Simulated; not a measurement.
# SiO2 (Quartz): a point defect seen from the nuclei (La on a Si site), part 3 of 3

How do the nuclei near a point defect see it? The defect is La on a Si site in SiO2 (Quartz) (cell charge -1), first unrelaxed. The cell is a supercell built from a structure deposited in the COD. Planned: a single point, then a relaxation, then a check of preconditioner.

DFT, PBE, plane-wave PAW, default files, scalar-relativistic, as far as a step names no other. Earlier steps stand in the parts before.

### Step 4. Settings changed: scf.mixing.preconditioner = local_kerker

File input.yaml:

```yaml
crystal:
  lattice:
    - [7.3737, 4.2572076799, 0.0]
    - [-7.3737, 4.2572076799, 0.0]
    - [0.0, 0.0, 10.8182]
  atoms:
    - { symbol: La, position: [0.1767666667, 0.8232333333, 0.1666666666] }
    - { symbol: Si, position: [0.1767666667, 0.8232333333, 0.6666666666] }
    - { symbol: Si, position: [0.5101, 0.4899, 0.1666666666] }
    - { symbol: Si, position: [0.5101, 0.4899, 0.6666666666] }
    - { symbol: Si, position: [0.8434333333, 0.1565666667, 0.1666666666] }
    - { symbol: Si, position: [0.8434333333, 0.1565666667, 0.6666666666] }
    - { symbol: Si, position: [0.1767666667, 0.3535333333, 0.3333333334] }
    - { symbol: Si, position: [0.1767666667, 0.3535333333, 0.8333333334] }
    - { symbol: Si, position: [0.5101, 0.0202, 0.3333333334] }
    - { symbol: Si, position: [0.5101, 0.0202, 0.8333333334] }
    - { symbol: Si, position: [0.8434333333, 0.6868666667, 0.3333333334] }
    - { symbol: Si, position: [0.8434333333, 0.6868666667, 0.8333333334] }
    - { symbol: Si, position: [0.3131333333, 0.1565666667, 0.0] }
    - { symbol: Si, position: [0.3131333333, 0.1565666667, 0.5] }
    - { symbol: Si, position: [0.6464666667, 0.8232333333, 0.0] }
    - { symbol: Si, position: [0.6464666667, 0.8232333333, 0.5] }
    - { symbol: Si, position: [0.9798, 0.4899, 0.0] }
    - { symbol: Si, position: [0.9798, 0.4899, 0.5] }
    - { symbol: O, position: [0.1868, 0.2274, 0.4405] }
    - { symbol: O, position: [0.1868, 0.2274, 0.9405] }
    - { symbol: O, position: [0.5201333333, 0.8940666667, 0.4405] }
    - { symbol: O, position: [0.5201333333, 0.8940666667, 0.9405] }
    - { symbol: O, position: [0.8534666667, 0.5607333333, 0.4405] }
    - { symbol: O, position: [0.8534666667, 0.5607333333, 0.9405] }
    - { symbol: O, position: [0.4392666667, 0.2927333333, 0.1071666666] }
    - { symbol: O, position: [0.4392666667, 0.2927333333, 0.6071666666] }
    - { symbol: O, position: [0.7726, 0.9594, 0.1071666666] }
    - { symbol: O, position: [0.7726, 0.9594, 0.6071666666] }
    - { symbol: O, position: [0.1059333333, 0.6260666667, 0.1071666666] }
    - { symbol: O, position: [0.1059333333, 0.6260666667, 0.6071666666] }
    - { symbol: O, position: [0.3739333333, 0.4798666667, 0.2738333334] }
    - { symbol: O, position: [0.3739333333, 0.4798666667, 0.7738333334] }
    - { symbol: O, position: [0.7072666667, 0.1465333333, 0.2738333334] }
    - { symbol: O, position: [0.7072666667, 0.1465333333, 0.7738333334] }
    - { symbol: O, position: [0.0406, 0.8132, 0.2738333334] }
    - { symbol: O, position: [0.0406, 0.8132, 0.7738333334] }
    - { symbol: O, position: [0.1868, 0.9594, 0.0595] }
    - { symbol: O, position: [0.1868, 0.9594, 0.5595] }
    - { symbol: O, position: [0.5201333333, 0.6260666667, 0.0595] }
    - { symbol: O, position: [0.5201333333, 0.6260666667, 0.5595] }
    - { symbol: O, position: [0.8534666667, 0.2927333333, 0.0595] }
    - { symbol: O, position: [0.8534666667, 0.2927333333, 0.5595] }
    - { symbol: O, position: [0.4392666667, 0.1465333333, 0.3928333334] }
    - { symbol: O, position: [0.4392666667, 0.1465333333, 0.8928333334] }
    - { symbol: O, position: [0.7726, 0.8132, 0.3928333334] }
    - { symbol: O, position: [0.7726, 0.8132, 0.8928333334] }
    - { symbol: O, position: [0.1059333333, 0.4798666667, 0.3928333334] }
    - { symbol: O, position: [0.1059333333, 0.4798666667, 0.8928333334] }
    - { symbol: O, position: [0.3739333333, 0.8940666667, 0.2261666666] }
    - { symbol: O, position: [0.3739333333, 0.8940666667, 0.7261666666] }
    - { symbol: O, position: [0.7072666667, 0.5607333333, 0.2261666666] }
    - { symbol: O, position: [0.7072666667, 0.5607333333, 0.7261666666] }
    - { symbol: O, position: [0.0406, 0.2274, 0.2261666666] }
    - { symbol: O, position: [0.0406, 0.2274, 0.7261666666] }
total_charge: -1
kpoints:
  mp_grid: { grid: [3, 3, 2] }
scf:
  occupations: { method: fermi_dirac, width: 0.01 }
  mixing: { preconditioner: local_kerker }
hamiltonian:
  xc: pbe
  pseudopotentials: { kind: paw }
output:
  forces: true
  stress: true
  populations: true
  efg:
    quadrupole_moments_barn: { La: 0.206, O: -0.02558 }
    contact_densities: true
```

Launch:

```bash
> dft run input.yaml --threads 1 --pin off --max-ram 3072MiB --backend cpu --events-out ev --progress --plain --runs-dir out
```

Standard output:

```text
Warning: RAYON_NUM_THREADS=1 ignored (pool sized by the plan → 1); use --threads N
La: projections on atomic orbitals take those of the free atom [Kr 4d10] 4f0 5s2 5p6 5d1 6s2, of charge +0.00 (hamiltonian.pseudopotentials.projection_atoms); the dataset's partial waves leave at most 1.9e-5 of an orbital's norm unspanned inside its sphere
La: output.efg is read without spin–orbit coupling, which moves field gradients at and beside such atoms by some per cent and up to a factor of two; PAW files take it under magnetization.noncollinear and magnetization.spin_orbit
[... 10 set-up lines as earlier in the session ...]
Crystal: 54 atoms, lattice volume = 679.196 Å³
Basis set: ecut = 420 eV, 13303 PW (Γ), exchange–correlation on 120×120×150 points (8 copies of the dense FFT grid, shifted against one another)
Bands: 202, of which v1, the nominal top of the filled ones, is band 148 counted from 1 (147 counted from 0)
[... 2 set-up lines as earlier in the session ...]
k-points: 8 of 18 (time reversal used)
[... 10 set-up lines as earlier in the session ...]
SCF iter   1: F=—  HF=-37513.869103 eV  |F-HF|=—  |Δ(HF+E_count)|=         —  Δρ=4.50e-2  dr2=2.67e1  ethr=1.77e-3  ⟨swp⟩=6.6  Hψ=7878  notcnv=0  defer=195
SCF iter   2: F=—  HF=-37511.632732 eV  |F-HF|=—  |Δ(HF+E_count)|=    2.24e0  Δρ=1.70e-2  dr2=1.12e0  ethr=1.77e-3  ⟨swp⟩=3.0  Hψ=3190  notcnv=0  defer=372
SCF iter   3: F=—  HF=-37511.818262 eV  |F-HF|=—  |Δ(HF+E_count)|=   1.86e-1  Δρ=7.94e-3  dr2=3.65e-1  ethr=3.79e-4  ⟨swp⟩=2.5  Hψ=3103  notcnv=0  defer=381
SCF iter   4: F=—  HF=-37511.808686 eV  |F-HF|=—  |Δ(HF+E_count)|=   9.58e-3  Δρ=2.40e-3  dr2=1.68e-1  ethr=1.23e-4  ⟨swp⟩=3.6  Hψ=2520  notcnv=0  defer=381
SCF iter   5: F=—  HF=-37511.795099 eV  |F-HF|=—  |Δ(HF+E_count)|=   1.36e-2  Δρ=9.50e-4  dr2=2.32e-2  ethr=5.69e-5  ⟨swp⟩=3.8  Hψ=1355  notcnv=0  defer=381
SCF iter   6: F=—  HF=-37511.790058 eV  |F-HF|=—  |Δ(HF+E_count)|=   5.04e-3  Δρ=4.84e-4  dr2=1.40e-3  ethr=7.85e-6  ⟨swp⟩=3.8  Hψ=3604  notcnv=0  defer=381
SCF iter   7: F=—  HF=-37511.789764 eV  |F-HF|=—  |Δ(HF+E_count)|=   2.94e-4  Δρ=1.76e-4  dr2=3.44e-4  ethr=4.72e-7  ⟨swp⟩=2.0  Hψ=2432  notcnv=0  defer=381
SCF iter   8: F=—  HF=-37511.789698 eV  |F-HF|=—  |Δ(HF+E_count)|=   6.62e-5  Δρ=7.51e-5  dr2=1.27e-4  ethr=1.16e-7  ⟨swp⟩=2.0  Hψ=2419  notcnv=0  defer=381
SCF iter   9: F=—  HF=-37511.789669 eV  |F-HF|=—  |Δ(HF+E_count)|=   2.95e-5  Δρ=2.74e-5  dr2=2.10e-5  ethr=4.29e-8  ⟨swp⟩=2.0  Hψ=2131  notcnv=0  defer=381
SCF iter  10: F=—  HF=-37511.788102 eV  |F-HF|=—  |Δ(HF+E_count)|=   1.57e-3  Δρ=1.58e-5  dr2=2.81e-6  ethr=7.11e-9  ⟨swp⟩=2.0  Hψ=2131  notcnv=0  defer=381
SCF iter  11: F=—  HF=-37511.788101 eV  |F-HF|=—  |Δ(HF+E_count)|=   8.31e-7  Δρ=3.67e-6  dr2=1.84e-7  ethr=9.50e-10  ⟨swp⟩=2.0  Hψ=2404  notcnv=0  defer=381
SCF iter  12: F=-37511.788101 eV  HF=-37511.788101 eV  |F-HF|=9.33e-9  |Δ(HF+E_count)|=   6.50e-8  Δρ=1.06e-6  dr2=1.19e-8  ethr=3.38e-11  ⟨swp⟩=16.4  Hψ=10237  notcnv=0
SCF 1 converged in 12 iterations: F = -37511.788101 eV  dr2 = 1.19e-8
SCF converged after 12 iterations
Free energy (F): -37511.788101 eV
Harris-Foulkes:  -37511.788101 eV  (|F-HF|=9.33e-9)
Internal energy: -37511.788100 eV  (E = F + TS)
E sigma→0 (E₀):  -37511.788100 eV
Entropy (-TS):   -0.000001 eV (-0.000 meV/atom)
Fermi energy:    8.790051 eV
--- Per-component energies (eV) ---
[... 15 lines left out ...]
--- Forces (eV/Å), atoms counted from 1 ---
  atom   1  La    -0.01752809     0.00000000     0.00000000
  atom   2  Si    -0.09700770     0.00000000     0.00000000
  atom   3  Si     0.25175903     0.00000000     0.00000000
  atom   4  Si    -0.10423514     0.00000000     0.00000000
  atom   5  Si    -0.53198565     0.00000000     0.00000000
  atom   6  Si     0.05694409     0.00000000     0.00000000
[... 48 lines left out ...]
  max |Σ_I F_I| component: 3.35e-5 eV/Å
--- Stress (GPa, compression-positive) ---
       23.766257       0.000000       0.000000
        0.000000      24.627439       0.039056
        0.000000       0.039070      24.750324
  P = ⅓ Tr σ = 24.3813 GPa (243.813 kbar)
--- PAW observables at the nuclei: V_zz in 10²¹ V/m², potentials from the cell's mean, atoms counted from 1 ---
  atom   1  La V_zz =    +8.119575   η = 0.2405   by run symmetry: allowed   C_q = +40.4441 MHz
            electrostatic potential = -9881.211707 V   contact ρ = 2247091.235957 e/Å³
  atom   2  Si V_zz =    +0.806323   η = 0.5366   by run symmetry: allowed
            electrostatic potential = -1355.249317 V   contact ρ = 12801.371207 e/Å³
  atom   3  Si V_zz =    -0.807083   η = 0.9175   by run symmetry: allowed
            electrostatic potential = -1355.605687 V   contact ρ = 12801.500769 e/Å³
  atom   4  Si V_zz =    +0.806178   η = 0.4588   by run symmetry: allowed
            electrostatic potential = -1355.252823 V   contact ρ = 12801.418759 e/Å³
  atom   5  Si V_zz =    +0.857217   η = 0.2136   by run symmetry: allowed
            electrostatic potential = -1355.713472 V   contact ρ = 12801.325012 e/Å³
  atom   6  Si V_zz =    +0.829697   η = 0.6040   by run symmetry: allowed
            electrostatic potential = -1355.267333 V   contact ρ = 12801.416886 e/Å³
  atom   7  Si V_zz =    +0.833288   η = 0.5261   by run symmetry: allowed
            electrostatic potential = -1355.421785 V   contact ρ = 12801.358726 e/Å³
  atom   8  Si V_zz =    +1.012029   η = 0.4780   by run symmetry: allowed
            electrostatic potential = -1355.598952 V   contact ρ = 12801.650382 e/Å³
  atom   9  Si V_zz =    -1.170193   η = 0.9768   by run symmetry: allowed
            electrostatic potential = -1356.605786 V   contact ρ = 12802.805629 e/Å³
  atom  10  Si V_zz =    +0.796031   η = 0.7695   by run symmetry: allowed
            electrostatic potential = -1355.366844 V   contact ρ = 12801.374618 e/Å³
  atom  11  Si V_zz =    -1.461901   η = 0.2147   by run symmetry: allowed
            electrostatic potential = -1356.606181 V   contact ρ = 12802.900683 e/Å³
  atom  12  Si V_zz =    +0.816647   η = 0.4273   by run symmetry: allowed
            electrostatic potential = -1355.347495 V   contact ρ = 12801.399409 e/Å³
  atom  13  Si V_zz =    -1.461901   η = 0.2147   by run symmetry: allowed
            electrostatic potential = -1356.606181 V   contact ρ = 12802.900683 e/Å³
  atom  14  Si V_zz =    +0.816647   η = 0.4273   by run symmetry: allowed
            electrostatic potential = -1355.347495 V   contact ρ = 12801.399409 e/Å³
  atom  15  Si V_zz =    +0.833288   η = 0.5261   by run symmetry: allowed
            electrostatic potential = -1355.421785 V   contact ρ = 12801.358726 e/Å³
  atom  16  Si V_zz =    +1.012029   η = 0.4780   by run symmetry: allowed
            electrostatic potential = -1355.598952 V   contact ρ = 12801.650382 e/Å³
  atom  17  Si V_zz =    -1.170193   η = 0.9768   by run symmetry: allowed
            electrostatic potential = -1356.605786 V   contact ρ = 12802.805629 e/Å³
  atom  18  Si V_zz =    +0.796031   η = 0.7695   by run symmetry: allowed
            electrostatic potential = -1355.366844 V   contact ρ = 12801.374618 e/Å³
  atom  19  O  V_zz =    +9.181735   η = 0.1990   by run symmetry: allowed   C_q = -5.6791 MHz
            electrostatic potential = -619.617726 V   contact ρ = 2153.526661 e/Å³
  atom  20  O  V_zz =    +8.597609   η = 0.2483   by run symmetry: allowed   C_q = -5.3178 MHz
            electrostatic potential = -620.138417 V   contact ρ = 2154.179844 e/Å³
  atom  21  O  V_zz =    +8.882299   η = 0.2134   by run symmetry: allowed   C_q = -5.4939 MHz
            electrostatic potential = -620.063063 V   contact ρ = 2153.851587 e/Å³
  atom  22  O  V_zz =    +9.142104   η = 0.1993   by run symmetry: allowed   C_q = -5.6546 MHz
            electrostatic potential = -619.670332 V   contact ρ = 2153.599056 e/Å³
  atom  23  O  V_zz =    +9.100941   η = 0.1624   by run symmetry: allowed   C_q = -5.6291 MHz
            electrostatic potential = -619.957789 V   contact ρ = 2153.657625 e/Å³
  atom  24  O  V_zz =    +8.875633   η = 0.1763   by run symmetry: allowed   C_q = -5.4898 MHz
            electrostatic potential = -619.863875 V   contact ρ = 2153.660806 e/Å³
  atom  25  O  V_zz =    +8.842911   η = 0.1964   by run symmetry: allowed   C_q = -5.4695 MHz
            electrostatic potential = -619.995095 V   contact ρ = 2153.718338 e/Å³
  atom  26  O  V_zz =    +9.124032   η = 0.2029   by run symmetry: allowed   C_q = -5.6434 MHz
            electrostatic potential = -619.514050 V   contact ρ = 2153.559009 e/Å³
  atom  27  O  V_zz =    +9.283899   η = 0.2016   by run symmetry: allowed   C_q = -5.7423 MHz
            electrostatic potential = -619.884056 V   contact ρ = 2153.554204 e/Å³
  atom  28  O  V_zz =    +9.094331   η = 0.1811   by run symmetry: allowed   C_q = -5.6250 MHz
            electrostatic potential = -619.596852 V   contact ρ = 2153.577126 e/Å³
  atom  29  O  V_zz =    +6.796092   η = 0.0851   by run symmetry: allowed   C_q = -4.2035 MHz
            electrostatic potential = -622.578272 V   contact ρ = 2161.389519 e/Å³
  atom  30  O  V_zz =    +9.190607   η = 0.1816   by run symmetry: allowed   C_q = -5.6846 MHz
            electrostatic potential = -619.536638 V   contact ρ = 2153.513718 e/Å³
  atom  31  O  V_zz =    +9.215171   η = 0.1817   by run symmetry: allowed   C_q = -5.6998 MHz
            electrostatic potential = -619.763956 V   contact ρ = 2153.533003 e/Å³
  atom  32  O  V_zz =    +9.019194   η = 0.2116   by run symmetry: allowed   C_q = -5.5786 MHz
            electrostatic potential = -619.595601 V   contact ρ = 2153.621762 e/Å³
  atom  33  O  V_zz =    +9.160396   η = 0.1154   by run symmetry: allowed   C_q = -5.6659 MHz
            electrostatic potential = -620.217724 V   contact ρ = 2153.679927 e/Å³
  atom  34  O  V_zz =    +9.082516   η = 0.1939   by run symmetry: allowed   C_q = -5.6177 MHz
            electrostatic potential = -619.547582 V   contact ρ = 2153.607152 e/Å³
  atom  35  O  V_zz =    +7.022956   η = 0.0239   by run symmetry: allowed   C_q = -4.3439 MHz
            electrostatic potential = -622.558309 V   contact ρ = 2161.409620 e/Å³
  atom  36  O  V_zz =    +9.199470   η = 0.1830   by run symmetry: allowed   C_q = -5.6901 MHz
            electrostatic potential = -619.590011 V   contact ρ = 2153.607536 e/Å³
  atom  37  O  V_zz =    +7.022956   η = 0.0239   by run symmetry: allowed   C_q = -4.3439 MHz
            electrostatic potential = -622.558309 V   contact ρ = 2161.409620 e/Å³
  atom  38  O  V_zz =    +9.199470   η = 0.1830   by run symmetry: allowed   C_q = -5.6901 MHz
            electrostatic potential = -619.590011 V   contact ρ = 2153.607536 e/Å³
  atom  39  O  V_zz =    +9.215171   η = 0.1817   by run symmetry: allowed   C_q = -5.6998 MHz
            electrostatic potential = -619.763956 V   contact ρ = 2153.533003 e/Å³
  atom  40  O  V_zz =    +9.019194   η = 0.2116   by run symmetry: allowed   C_q = -5.5786 MHz
            electrostatic potential = -619.595601 V   contact ρ = 2153.621762 e/Å³
  atom  41  O  V_zz =    +9.160396   η = 0.1154   by run symmetry: allowed   C_q = -5.6659 MHz
            electrostatic potential = -620.217724 V   contact ρ = 2153.679927 e/Å³
  atom  42  O  V_zz =    +9.082516   η = 0.1939   by run symmetry: allowed   C_q = -5.6177 MHz
            electrostatic potential = -619.547582 V   contact ρ = 2153.607152 e/Å³
  atom  43  O  V_zz =    +8.875633   η = 0.1763   by run symmetry: allowed   C_q = -5.4898 MHz
            electrostatic potential = -619.863875 V   contact ρ = 2153.660806 e/Å³
  atom  44  O  V_zz =    +9.100941   η = 0.1624   by run symmetry: allowed   C_q = -5.6291 MHz
            electrostatic potential = -619.957789 V   contact ρ = 2153.657625 e/Å³
  atom  45  O  V_zz =    +8.597609   η = 0.2483   by run symmetry: allowed   C_q = -5.3178 MHz
            electrostatic potential = -620.138417 V   contact ρ = 2154.179844 e/Å³
  atom  46  O  V_zz =    +9.181735   η = 0.1990   by run symmetry: allowed   C_q = -5.6791 MHz
            electrostatic potential = -619.617726 V   contact ρ = 2153.526661 e/Å³
  atom  47  O  V_zz =    +9.142104   η = 0.1993   by run symmetry: allowed   C_q = -5.6546 MHz
            electrostatic potential = -619.670332 V   contact ρ = 2153.599056 e/Å³
  atom  48  O  V_zz =    +8.882299   η = 0.2134   by run symmetry: allowed   C_q = -5.4939 MHz
            electrostatic potential = -620.063063 V   contact ρ = 2153.851587 e/Å³
  atom  49  O  V_zz =    +6.796092   η = 0.0851   by run symmetry: allowed   C_q = -4.2035 MHz
            electrostatic potential = -622.578272 V   contact ρ = 2161.389519 e/Å³
  atom  50  O  V_zz =    +9.190607   η = 0.1816   by run symmetry: allowed   C_q = -5.6846 MHz
            electrostatic potential = -619.536638 V   contact ρ = 2153.513718 e/Å³
  atom  51  O  V_zz =    +8.842911   η = 0.1964   by run symmetry: allowed   C_q = -5.4695 MHz
            electrostatic potential = -619.995095 V   contact ρ = 2153.718338 e/Å³
  atom  52  O  V_zz =    +9.124032   η = 0.2029   by run symmetry: allowed   C_q = -5.6434 MHz
            electrostatic potential = -619.514050 V   contact ρ = 2153.559009 e/Å³
  atom  53  O  V_zz =    +9.283899   η = 0.2016   by run symmetry: allowed   C_q = -5.7423 MHz
            electrostatic potential = -619.884056 V   contact ρ = 2153.554204 e/Å³
  atom  54  O  V_zz =    +9.094331   η = 0.1811   by run symmetry: allowed   C_q = -5.6250 MHz
            electrostatic potential = -619.596852 V   contact ρ = 2153.577126 e/Å³
--- Band table (eV; the first three rows and the last of 8) ---
[... 4 lines left out ...]
--- Löwdin populations: 54 sites ---
  site symbol       q [e]
[... 54 lines left out ...]
  spilling = 0.013222 (of n_electrons = 296.000000)
```

Run time: 2.9 min. Hardware: 1 thread of Intel Xeon Platinum 8488C (Sapphire Rapids), shared host; peak memory 1.7 GiB.

State: gap on the mesh 0.21 eV, largest force 31.243 eV/Å, pressure 24.4 GPa.

Against step 2 (V_zz in 10²¹ V/m²; 11 of 30 rows, with the four largest changes of size):

| site | atoms | V_zz, PBE | V_zz, preconditioner local_kerker | η, PBE | η, preconditioner local_kerker |
| --- | --- | --- | --- | --- | --- |
| La | 1 | 8.12 | 8.12 | 0.24 | 0.24 |
| O29 | 29, 49 | 6.80 | 6.80 | 0.09 | 0.09 |
| O35 | 35, 37 | 7.02 | 7.02 | 0.02 | 0.02 |
| Si9 | 9, 17 | -1.17 | -1.17 | 0.98 | 0.98 |
| Si11 | 11, 13 | -1.46 | -1.46 | 0.21 | 0.21 |
| O24 | 24, 43 | 8.88 | 8.88 | 0.18 | 0.18 |
| O25 | 25, 51 | 8.84 | 8.84 | 0.20 | 0.20 |
| O22 | 22, 47 | 9.14 | 9.14 | 0.20 | 0.20 |
| O23 | 23, 44 | 9.10 | 9.10 | 0.16 | 0.16 |
| O27 | 27, 53 | 9.28 | 9.28 | 0.20 | 0.20 |
| O30 | 30, 50 | 9.19 | 9.19 | 0.18 | 0.18 |

The sizes of the gradients above 0.15 moved by less than 0.1 % at any site. The free energy stayed within 0.1 meV/atom.

### Step 5. From gradients to spectra (values of step 3)

¹⁷O (I = 5/2, Q = -25.58 mb) at 11.7 T, Larmor frequency 67.6 MHz. Second-order quadrupolar shifts of the central transition; chemical shifts are not computed, so all sites share one zero.

| site | count | C_Q (MHz) | η | ν_Q (MHz) | δ_QIS (ppm) |
| --- | --- | --- | --- | --- | --- |
| O29 | 2 | -2.84 | 0.21 | 0.426 | -10.7 |
| O35 | 2 | -2.91 | 0.11 | 0.436 | -11.2 |
| O22 | 2 | -6.03 | 0.35 | 0.904 | -49.7 |
| O24 | 2 | -5.88 | 0.13 | 0.882 | -45.8 |
| O25 | 2 | -5.71 | 0.32 | 0.856 | -44.3 |
| O31 | 2 | -5.96 | 0.20 | 0.895 | -47.4 |

¹⁷O central transition, under fast magic-angle spinning:

(kHz, intensity): (-8.5, 0), (-8.0, 1), (-7.5, 3), (-7.0, 5), (-6.5, 5), (-6.0, 7), (-5.4, 13), (-4.9, 32), (-4.4, 44), (-3.9, 37), (-3.4, 33), (-2.9, 33), (-2.4, 39), (-1.8, 53), (-1.3, 81), (-0.8, 100), (-0.3, 70), (0.2, 1)

### Step 6. Outcome

What follows sums up all 3 parts.

```
                                                                           quantity                                                                                                                                                                   value
                                                                     state (step 3)                                                                                                     gap on the mesh 4.84 eV, largest force 0.022 eV/Å, pressure 3.8 GPa
                                                   V_zz by site, step 3 (10²¹ V/m²)                                                                                    La 13.56, O29 4.59, O35 4.70, Si9 -2.68, Si11 -3.27, O22 9.74, O24 9.51, O25 9.23, …
                                                        largest C_Q in size, step 3                                                                                                                                                   67.6 MHz, ¹³⁹La at La
                                               step 3 (ions relaxed) against step 2  13 % in the median, over a factor of two at the site that moves most (small gradients counted from 0.15; Si9, -1.17 to -2.68), with a change of sign at Si10, Si5, Si8
step 4 (scf.mixing.preconditioner = local_kerker) against step 2, before relaxation                                                                                                                                             less than 0.1 % at any site
```

Site La (4 O at 2.19–2.21 Å) carries the largest gradient. The runs allow no spin. The relaxation kept the symmetry C2, so a distorted place of lower energy may have been missed. Relaxing moved atoms by up to 0.73 Å and single gradients by over a factor of two in size at the worst site (13 % in the median) (gradients over 0.15 counted), so at some sites the starting positions were a poor guide. At 11.7 T the ¹⁷O line of the largest coupling listed spans about 7.8 kHz under magic-angle spinning and 22 kHz static, from the quadrupolar part alone (no shift anisotropy). The defect repeats with the cell of 54 atoms, so it feels its images: sites between two images don't show the values beside a lone defect, and zeros or small values of η there can come from the images' arrangement. O and Si carry a gradient in the pure host already, so the values there aren't the defect's effect alone. The relaxation keeps the site symmetry 2 of the start, so the impurity can move only along its axis; a start off the site could end lower. A uniform background compensates the cell's charge. The gap, too, lacks spin–orbit coupling.

The gaps are Kohn-Sham values of a semilocal functional, not quasiparticle or optical gaps. Such gaps usually fall short of the measured ones.
